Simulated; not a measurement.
# CaMgB5: from a guess to a relaxed structure, part 2 of 2

Where does this trial cell of CaMgB5 go when cell and atoms are let free?

DFT PBE, scalar-relativistic, plane waves, PAW. The steps go on from the part before.

## (4) Full relaxation

The end of the coarse run is made exact in the group found at a tolerance of 0.06 Å and reduced to its primitive cell.

input.yaml reads:

```yaml
crystal:
  lattice:
    - [3.358024309, 0.0, 0.0]
    - [0.0, 3.358024309, 0.0]
    - [0.0, 0.0, 7.2777296303]
  atoms:
    - { symbol: Ca, position: [0.5, 0.5, 0.0] }
    - { symbol: Mg, position: [0.0, 0.0, 0.5] }
    - { symbol: B, position: [0.0, 0.5, 0.2445679847] }
    - { symbol: B, position: [0.0, 0.5, 0.7554320153] }
    - { symbol: B, position: [0.5, 0.0, 0.2445679847] }
    - { symbol: B, position: [0.5, 0.0, 0.7554320153] }
    - { symbol: B, position: [0.0, 0.0, 0.0] }
basis:
  ecutwfc: 420
kpoints:
  mp_grid: { grid: [12, 12, 6] }
hamiltonian:
  xc: pbe
scf:
  occupations: { method: gaussian, width: 0.1 }
output:
  forces: true
  stress: true
  eigenvalues: true
relax:
  adjacent_minimum: "off"
  f_tol: 0.01
  max_steps: 80
  cell: { stress_tol: 0.05 }
```

Command:

```
dft run input.yaml --threads 1 --pin off --max-ram 2048MiB --backend cpu --events-out ev --progress --plain --runs-dir out
```

Standard output:

```text
Warning: RAYON_NUM_THREADS=1 ignored (pool sized by the plan → 1); use --threads N
Engine: dft, x86_64-unknown-linux-gnu
Pseudopotentials: kind: paw
Pseudopotential: Ca, paw, valence charge 10, recommended cutoff 420 eV (normal), Ca.paw
Pseudopotential: Mg, paw, valence charge 10, recommended cutoff 420 eV (normal), Mg.paw
Pseudopotential: B, paw, valence charge 3, recommended cutoff 420 eV (normal), B.paw
Functional definition: PBE
  parameter kappa = 0.804
  parameter beta = 0.06672455060314922
  exchange = pbe_x(kappa = kappa, mu = beta*pi^2/3)
  correlation = pbe_c(beta = beta)
Crystal: 7 atoms, lattice volume = 82.066 Å³
Basis set: ecut = 420 eV, 1633 PW (Γ), exchange–correlation on 48×48×100 points (8 copies of the dense FFT grid, shifted against one another)
Bands: 25, of which v1, the nominal top of the filled ones, is band 18 counted from 1 (17 counted from 0)
Symmetry: 16 space group operations
Space group: P4/mmm (ITA 123), of the structure as read, at distance tolerance 4.3e-5 Å
k-points: 112 of 864
Non-local potential: Ca, projectors of the file, l = 0: 3, l = 1: 2, l = 2: 2
Non-local potential: Mg, projectors of the file, l = 0: 3, l = 1: 2, l = 2: 1
Non-local potential: B, projectors of the file, l = 0: 2, l = 1: 2, l = 2: 1
PAW form: soft (Blöchl's): semilocal exchange-correlation on the pseudo side does not see the compensation charge
PAW one-centre angular grid: Ca, 110 points (default); XC on 64 Gauss nodes
PAW one-centre angular grid: Mg, 110 points (default); XC on 64 Gauss nodes
PAW one-centre angular grid: B, 110 points (default); XC on 64 Gauss nodes
Initial density: superposition of atomic densities (neutral atoms: chi_scale 0, normalization atom), corrected by the library's trained network
Initial wavefunctions: pseudopotential atomic-orbital guess
Functional: x = pbe(κ = 0.804, μ = 0.2195149727645171), c = pbe(β = 0.06672455060314922)
SCF iter   1: F=—  HF=-4509.798886 eV  |F-HF|=—  |Δ(HF+E_count)|=         —  Δρ=7.30e-3  dr2=2.67e-1  ethr=1.77e-3  ⟨swp⟩=6.1  Hψ=13983  notcnv=0
preconditioner: auto → Kerker (q_TF=auto, 2.367 Å⁻¹)  [metal: Δε(μ)=0.006 eV  Ē_g=10.779 eV  σ=0.100 eV  W_gap=0.03  n_scr=16 (ndim 8)  ℏωp=20.5 eV  f_vac=0.000  D(μ)=2.40/eV (n_scr^D=16)]
SCF iter   2: F=—  HF=-4509.771596 eV  |F-HF|=—  |Δ(HF+E_count)|=   2.73e-2  Δρ=3.46e-3  dr2=7.73e-2  ethr=7.63e-4  ⟨swp⟩=1.3  Hψ=3732  notcnv=0  defer=24
SCF iter   3: F=—  HF=-4509.761043 eV  |F-HF|=—  |Δ(HF+E_count)|=   1.06e-2  Δρ=9.08e-4  dr2=4.95e-3  ethr=2.21e-4  ⟨swp⟩=1.7  Hψ=2777  notcnv=0  defer=24
SCF iter   4: F=—  HF=-4509.760102 eV  |F-HF|=—  |Δ(HF+E_count)|=   9.40e-4  Δρ=3.64e-4  dr2=3.23e-4  ethr=1.41e-5  ⟨swp⟩=2.0  Hψ=3020  notcnv=0  defer=24
SCF iter   5: F=—  HF=-4509.760050 eV  |F-HF|=—  |Δ(HF+E_count)|=   5.20e-5  Δρ=9.72e-5  dr2=9.37e-6  ethr=9.22e-7  ⟨swp⟩=2.0  Hψ=3297  notcnv=0  defer=24
SCF iter   6: F=—  HF=-4509.760053 eV  |F-HF|=—  |Δ(HF+E_count)|=   2.21e-6  Δρ=3.32e-5  dr2=1.20e-6  ethr=2.68e-8  ⟨swp⟩=2.1  Hψ=3786  notcnv=0  defer=149
SCF iter   7: F=—  HF=-4509.760054 eV  |F-HF|=—  |Δ(HF+E_count)|=   1.52e-6  Δρ=8.37e-6  dr2=1.07e-7  ethr=3.42e-9  ⟨swp⟩=2.1  Hψ=3618  notcnv=0  defer=151
SCF iter   8: F=-4509.760054 eV  HF=-4509.760054 eV  |F-HF|=1.93e-9  |Δ(HF+E_count)|=   6.26e-8  Δρ=3.07e-6  dr2=8.41e-9  ethr=2.86e-10  ⟨swp⟩=8.7  Hψ=12637  notcnv=0
SCF 1 converged in 8 iterations: F = -4509.760054 eV  dr2 = 8.41e-9
relax step   1: F+E_penalty+E_count = -4509.76005419 eV  Δ(F+E_penalty+E_count) = +0.000e0 eV  max|allowed force component| = 6.922e-2 eV/Å  Δτ_max = 0.0000 Å  P = -0.180 GPa  Ω = 82.066 Å³  (8 SCF iters, dr2 threshold 1.00e-7 eV, accepted)
Crystal: 7 atoms, lattice volume = 81.804 Å³
Initial density: handed on by an earlier stage of this run
Initial wavefunctions: those handed on with the density
iter 1 solved again at ethr=1.52e-6 eV; its pass at ethr=3.10e-3 eV (dr2=5.33e-4 eV) is discarded
SCF iter   1: F=—  HF=-4509.762911 eV  |F-HF|=—  |Δ(HF+E_count)|=         —  Δρ=6.16e-4  dr2=5.52e-4  ethr=1.52e-6  ⟨swp⟩=2.0  Hψ=15347  notcnv=0
preconditioner: auto → Kerker (q_TF=auto, 2.368 Å⁻¹)  [metal: Δε(μ)=0.003 eV  Ē_g=10.747 eV  σ=0.100 eV  W_gap=0.02  n_scr=16 (ndim 8)  ℏωp=20.5 eV  f_vac=0.000  D(μ)=2.45/eV (n_scr^D=16)]
SCF iter   2: F=—  HF=-4509.762833 eV  |F-HF|=—  |Δ(HF+E_count)|=   7.84e-5  Δρ=3.27e-4  dr2=2.17e-4  ethr=1.52e-6  ⟨swp⟩=1.1  Hψ=2811  notcnv=0
SCF iter   3: F=—  HF=-4509.762794 eV  |F-HF|=—  |Δ(HF+E_count)|=   3.93e-5  Δρ=8.65e-5  dr2=1.72e-5  ethr=6.20e-7  ⟨swp⟩=1.5  Hψ=2894  notcnv=0
SCF iter   4: F=—  HF=-4509.762789 eV  |F-HF|=—  |Δ(HF+E_count)|=   4.59e-6  Δρ=2.57e-5  dr2=1.51e-6  ethr=4.92e-8  ⟨swp⟩=2.0  Hψ=3198  notcnv=0
SCF iter   5: F=-4509.762789 eV  HF=-4509.762789 eV  |F-HF|=2.50e-8  |Δ(HF+E_count)|=   4.02e-7  Δρ=7.23e-6  dr2=5.58e-8  ethr=1.30e-9  ⟨swp⟩=5.2  Hψ=11289  notcnv=0
SCF 2 converged in 5 iterations: F = -4509.762789 eV  dr2 = 5.58e-8
relax step   2: F+E_penalty+E_count = -4509.76278867 eV  Δ(F+E_penalty+E_count) = -2.734e-3 eV  max|allowed force component| = 2.284e-2 eV/Å  Δτ_max = 0.0099 Å  P = +0.112 GPa  Ω = 81.804 Å³  energy of the carried Pulay correction = +1.876e-4 eV  (5 SCF iters, dr2 threshold 4.54e-7 eV, accepted)
Crystal: 7 atoms, lattice volume = 81.910 Å³
Basis set: ecut = 420 eV, 1641 PW (Γ), exchange–correlation on 48×48×100 points (8 copies of the dense FFT grid, shifted against one another)
iter 1 solved again at ethr=2.85e-6 eV; its pass at ethr=3.10e-3 eV (dr2=9.99e-4 eV) is discarded
SCF iter   1: F=—  HF=-4509.763170 eV  |F-HF|=—  |Δ(HF+E_count)|=         —  Δρ=4.03e-4  dr2=1.00e-3  ethr=2.85e-6  ⟨swp⟩=1.1  Hψ=12668  notcnv=0
preconditioner: auto → Kerker (q_TF=auto, 2.368 Å⁻¹)  [metal: Δε(μ)=0.008 eV  Ē_g=10.738 eV  σ=0.100 eV  W_gap=0.05  n_scr=16 (ndim 8)  ℏωp=20.5 eV  f_vac=0.000  D(μ)=2.43/eV (n_scr^D=16)]
SCF iter   2: F=—  HF=-4509.763078 eV  |F-HF|=—  |Δ(HF+E_count)|=   9.13e-5  Δρ=2.47e-4  dr2=3.84e-4  ethr=2.85e-6  ⟨swp⟩=1.0  Hψ=2800  notcnv=0
SCF iter   3: F=—  HF=-4509.763014 eV  |F-HF|=—  |Δ(HF+E_count)|=   6.46e-5  Δρ=5.92e-5  dr2=1.33e-5  ethr=1.10e-6  ⟨swp⟩=1.9  Hψ=3083  notcnv=0
SCF iter   4: F=—  HF=-4509.763012 eV  |F-HF|=—  |Δ(HF+E_count)|=   1.63e-6  Δρ=2.28e-5  dr2=7.70e-7  ethr=3.80e-8  ⟨swp⟩=2.0  Hψ=3164  notcnv=0
SCF iter   5: F=-4509.763012 eV  HF=-4509.763012 eV  |F-HF|=3.10e-9  |Δ(HF+E_count)|=   2.75e-8  Δρ=7.40e-6  dr2=7.71e-8  ethr=4.34e-10  ⟨swp⟩=5.6  Hψ=11532  notcnv=0
SCF 3 converged in 5 iterations: F = -4509.763012 eV  dr2 = 7.71e-8
relax step   3: F+E_penalty+E_count = -4509.76301224 eV  Δ(F+E_penalty+E_count) = -2.236e-4 eV  max|allowed force component| = 2.222e-3 eV/Å  Δτ_max = 0.0049 Å  P = -0.019 GPa  Ω = 81.910 Å³  energy of the carried Pulay correction = +1.113e-4 eV  (5 SCF iters, dr2 threshold 1.52e-7 eV, accepted)
Initial wavefunctions: pseudopotential atomic-orbital guess (no wavefunctions were taken with the density)
iter 1 solved again at ethr=1.19e-6 eV; its pass at ethr=3.10e-3 eV (dr2=4.17e-4 eV) is discarded
SCF iter   1: F=—  HF=-4509.762898 eV  |F-HF|=—  |Δ(HF+E_count)|=         —  Δρ=1.29e-5  dr2=8.93e-8  ethr=1.19e-6  ⟨swp⟩=3.3  Hψ=20731  notcnv=0
eigensolver tolerance schedule: the retry pair's looser diagonalisation over-reported the residual by 4671.22 of it (diagonalisation noise at an unbounded share of the residual, at the tolerance the schedule requests for it); recorded, not acted on — ethr = c·dr2/N_el stays at c = 1.0e-1
preconditioner: auto → Kerker (q_TF=auto, 2.368 Å⁻¹)  [metal: Δε(μ)=0.006 eV  Ē_g=10.742 eV  σ=0.100 eV  W_gap=0.03  n_scr=16 (ndim 8)  ℏωp=20.5 eV  f_vac=0.000  D(μ)=2.44/eV (n_scr^D=16)]
SCF iter   2: F=—  HF=-4509.762897 eV  |F-HF|=—  |Δ(HF+E_count)|=   3.74e-7  Δρ=7.17e-6  dr2=3.20e-8  ethr=2.55e-10  ⟨swp⟩=2.4  Hψ=5007  notcnv=0
SCF iter   3: F=—  HF=-4509.762897 eV  |F-HF|=—  |Δ(HF+E_count)|=   9.75e-8  Δρ=1.94e-6  dr2=7.33e-9  ethr=9.15e-11  ⟨swp⟩=2.0  Hψ=3601  notcnv=0
SCF iter   4: F=—  HF=-4509.762897 eV  |F-HF|=—  |Δ(HF+E_count)|=   3.44e-9  Δρ=6.92e-7  dr2=6.57e-10  ethr=2.09e-11  ⟨swp⟩=2.0  Hψ=3616  notcnv=0
SCF iter   5: F=-4509.762897 eV  HF=-4509.762897 eV  |F-HF|=4.00e-11  |Δ(HF+E_count)|=  6.88e-10  Δρ=1.45e-7  dr2=5.50e-11  ethr=1.00e-12  ⟨swp⟩=3.2  Hψ=10645  notcnv=0
SCF 4 converged in 5 iterations: F = -4509.762897 eV  dr2 = 5.50e-11
relax step   4: F+E_penalty+E_count = -4509.76289727 eV  Δ(F+E_penalty+E_count) = +1.150e-4 eV  max|allowed force component| = 2.244e-3 eV/Å  Δτ_max = 0.0000 Å  P = -0.021 GPa  Ω = 81.910 Å³  stress off target by 3.76e-2 GPa  SCF on the basis re-selected at this cell (its energy is not comparable with the rows above)  (5 SCF iters)
basis re-selected at this cell: Δ(F+E_penalty+E_count) = +1.150e-4 eV, ΔP = -0.002 GPa vs the last step (what re-selecting the basis moved, of the pressure what is left beyond the Pulay correction that the steps carried, after the strain that the cell walked since its last selection, with what the two solves' SCF thresholds leave and, on support functions, any second-order correction that the steps lacked; it is no measure of the basis error at this ecutwfc). This SCF's stress stands 3.76e-2 GPa from its target on what of the cell is left free (relax.cell.stress_tol is 5.00e-2 GPa) and its largest allowed force component is 2.24e-3 eV/Å (relax.f_tol is 1.00e-2 eV/Å): within both
SCF converged after 5 iterations
Free energy (F): -4509.762897 eV
Harris-Foulkes:  -4509.762897 eV  (|F-HF|=4.00e-11)
Internal energy: -4509.750700 eV  (E = F + TS)
E sigma→0 (E₀):  -4509.756799 eV
Entropy (-TS):   -0.012197 eV (-1.742 meV/atom)
Fermi energy:    7.849519 eV
--- Per-component energies (eV) ---
  E_band       = -391.311209
  E_kinetic    = 568.348628
  E_local      = -2412.575998  (includes V_loc(G=0)·N_el)
  E_nonlocal   = 225.122103
  E_hartree    = 860.733209
  E_xc         = -318.680725
  E_vxc        = -388.994949  (∫ρ·V_xc dr)
  E_paw        = -1542.824936  (= ΣΔE_a)
  E_vpaw       = -104.677537  (= ΣTr[D̂ρ^β])
  E_aug_tail   = -0.000017  (compensation charges beyond the density's cutoff)
  E_ewald      = -1889.872963
  E_smearing   = -0.012197  (= −TS)
  E_closure    = 0.000000  (closes the sum)
  Σ components = -4509.762897   (vs F -4509.762897, Δ=0.00e0)
--- Forces (eV/Å), atoms counted from 1 ---
  atom   1  Ca     0.00000000     0.00000000     0.00000000
  atom   2  Mg     0.00000000    -0.00000000     0.00000000
  atom   3  B      0.00000000     0.00000000    -0.00224398
  atom   4  B     -0.00000000    -0.00000000     0.00224398
  atom   5  B     -0.00000000    -0.00000000    -0.00224398
  atom   6  B      0.00000000     0.00000000     0.00224398
  atom   7  B      0.00000000    -0.00000000     0.00000000
  max |Σ_I F_I| component: 4.46e-30 eV/Å
--- Stress (GPa, compression-positive) ---
       -0.037631       0.000000       0.000000
        0.000000      -0.037631      -0.000000
        0.000000      -0.000000       0.011001
  P = ⅓ Tr σ = -0.0214 GPa (-0.214 kbar)
--- Band table (eV; the first three rows and the last of 112) ---
  k-point 0: bands = ["-67.0658", "-33.8303", "-33.8303", "-33.7920", "-29.8278", "-11.4303", "-10.9944", "-10.9944", "-2.9048", "-1.0608", "1.0522", "5.9618", "6.5633", "6.8196", "6.8196", "6.8474", "6.8474", "7.2870", "8.9587", "9.3861", "11.1611", "11.1611", "12.3732", "13.4696", "13.8809"]
  k-point 1: bands = ["-67.0658", "-33.8303", "-33.8303", "-33.7920", "-29.8278", "-11.4306", "-10.9944", "-10.9944", "-2.8500", "-1.2413", "1.3141", "5.3358", "6.5767", "6.7757", "6.7757", "6.8887", "6.8887", "7.9453", "8.6931", "9.7586", "11.1986", "11.1986", "12.1808", "13.0347", "14.1801"]
  k-point 2: bands = ["-67.0658", "-33.8303", "-33.8303", "-33.7920", "-29.8278", "-11.4310", "-10.9944", "-10.9944", "-2.7116", "-1.5769", "1.8719", "4.4530", "6.6052", "6.7342", "6.7342", "6.9255", "6.9255", "8.4238", "8.8934", "10.3462", "11.2779", "11.2779", "11.7021", "12.3542", "14.2685"]
  k-point 111: bands = ["-67.0649", "-33.8397", "-33.8397", "-33.7898", "-29.7223", "-11.5351", "-11.5351", "-11.1870", "0.7693", "2.7033", "2.7033", "2.8449", "3.2795", "3.2795", "4.2781", "4.8556", "6.5924", "7.1804", "7.1804", "7.6169", "7.6169", "10.3682", "13.9918", "14.1569", "14.1569"]
--- Relaxed structure (3 steps of the walk, 3 accepted, 1 SCFs on fresh bases) ---
  F+E_penalty+E_count = -4509.76289727 eV   max|allowed force component| = 2.244e-3 eV/Å   (the final SCF, on the basis selected at the relaxed cell)
  cell:  # Å, volume = 81.9103 Å³
    - [3.3495420787198475, -1.1905832786394412e-33, -1.6742577355867145e-34]
    - [-1.1905832786394412e-33, 3.3495420787198475, 1.1161718237244763e-33]
    - [-3.2253873137067507e-34, 2.419040485280063e-33, 7.30075394600492]
  atoms:
    - { symbol: Ca, position: [0.5, 0.5, -3.405150397364277e-20] }
    - { symbol: Mg, position: [-3.301281924290283e-34, 1.41622390140303e-36, 0.5000000000000001] }
    - { symbol: B, position: [4.061082046760514e-34, 0.5, 0.24660704465952815] }
    - { symbol: B, position: [3.559242707235104e-34, 0.5, 0.753392955340472] }
    - { symbol: B, position: [0.5, -2.36037316900505e-37, 0.24660704465952815] }
    - { symbol: B, position: [0.5, -2.3603731690056914e-37, 0.753392955340472] }
    - { symbol: B, position: [-6.147371883886679e-34, -2.7004269306413565e-36, -3.405150397364277e-20] }
```

Run time: 30 s. Hardware: 1 thread of AMD EPYC 7R13 (Zen 3), shared host; peak memory 0.53 GiB.

Step by step:

```
step  E - E(step 1) (eV/cell)  largest force component (eV/Å)  pressure (GPa)  volume (Å³)
   1                   0.0000                          0.0692           -0.18        82.07
   2                  -0.0027                          0.0228            0.11        81.80
   3                  -0.0030                          0.0022           -0.02        81.91
   4                  -0.0028                          0.0022           -0.02        81.91
```

Step 1 is the start. Step 4 repeats the geometry before it on a plane-wave basis chosen anew for that cell, so its energy need not be comparable with the rows above.

|  | before | after | change |
| --- | --- | --- | --- |
| a (Å) | 3.358 | 3.350 | -0.3 % |
| b (Å) | 3.358 | 3.350 | -0.3 % |
| c (Å) | 7.278 | 7.301 | +0.3 % |
| volume (Å³/atom) | 11.72 | 11.70 | -0.2 % |
| shortest distance (Å) | 2.374 | 2.368 | -0.3 % |
| space group (0.01 Å) | P4/mmm | P4/mmm | same |

Forces and stress were held to the start's 16 operations: a distortion of lower symmetry was not tested.

## (5) Results

This closing draws on all 2 parts. Changes of volume or cell count from the first structure of part 1.

| quantity | value |
| --- | --- |
| symmetry at the end (tolerance 0.05 Å) | space group P4/mmm (No. 123) |
| conventional cell | a = 3.350 Å, b = 3.350 Å, c = 7.301 Å, α = 90.00°, β = 90.00°, γ = 90.00° |
| volume | 11.70 Å³/atom |
| energy over the elements | +1.50 eV/atom |
| gap on the mesh | none (metal) |

What this shows: The space group P4/mmm (No. 123) is kept, and the volume per atom grows by 6.4 % from the first guess. The formation energy is positive, so the separate elements lie lower. No finished test with a distortion of lower symmetry is shown, so the end may be a saddle point.
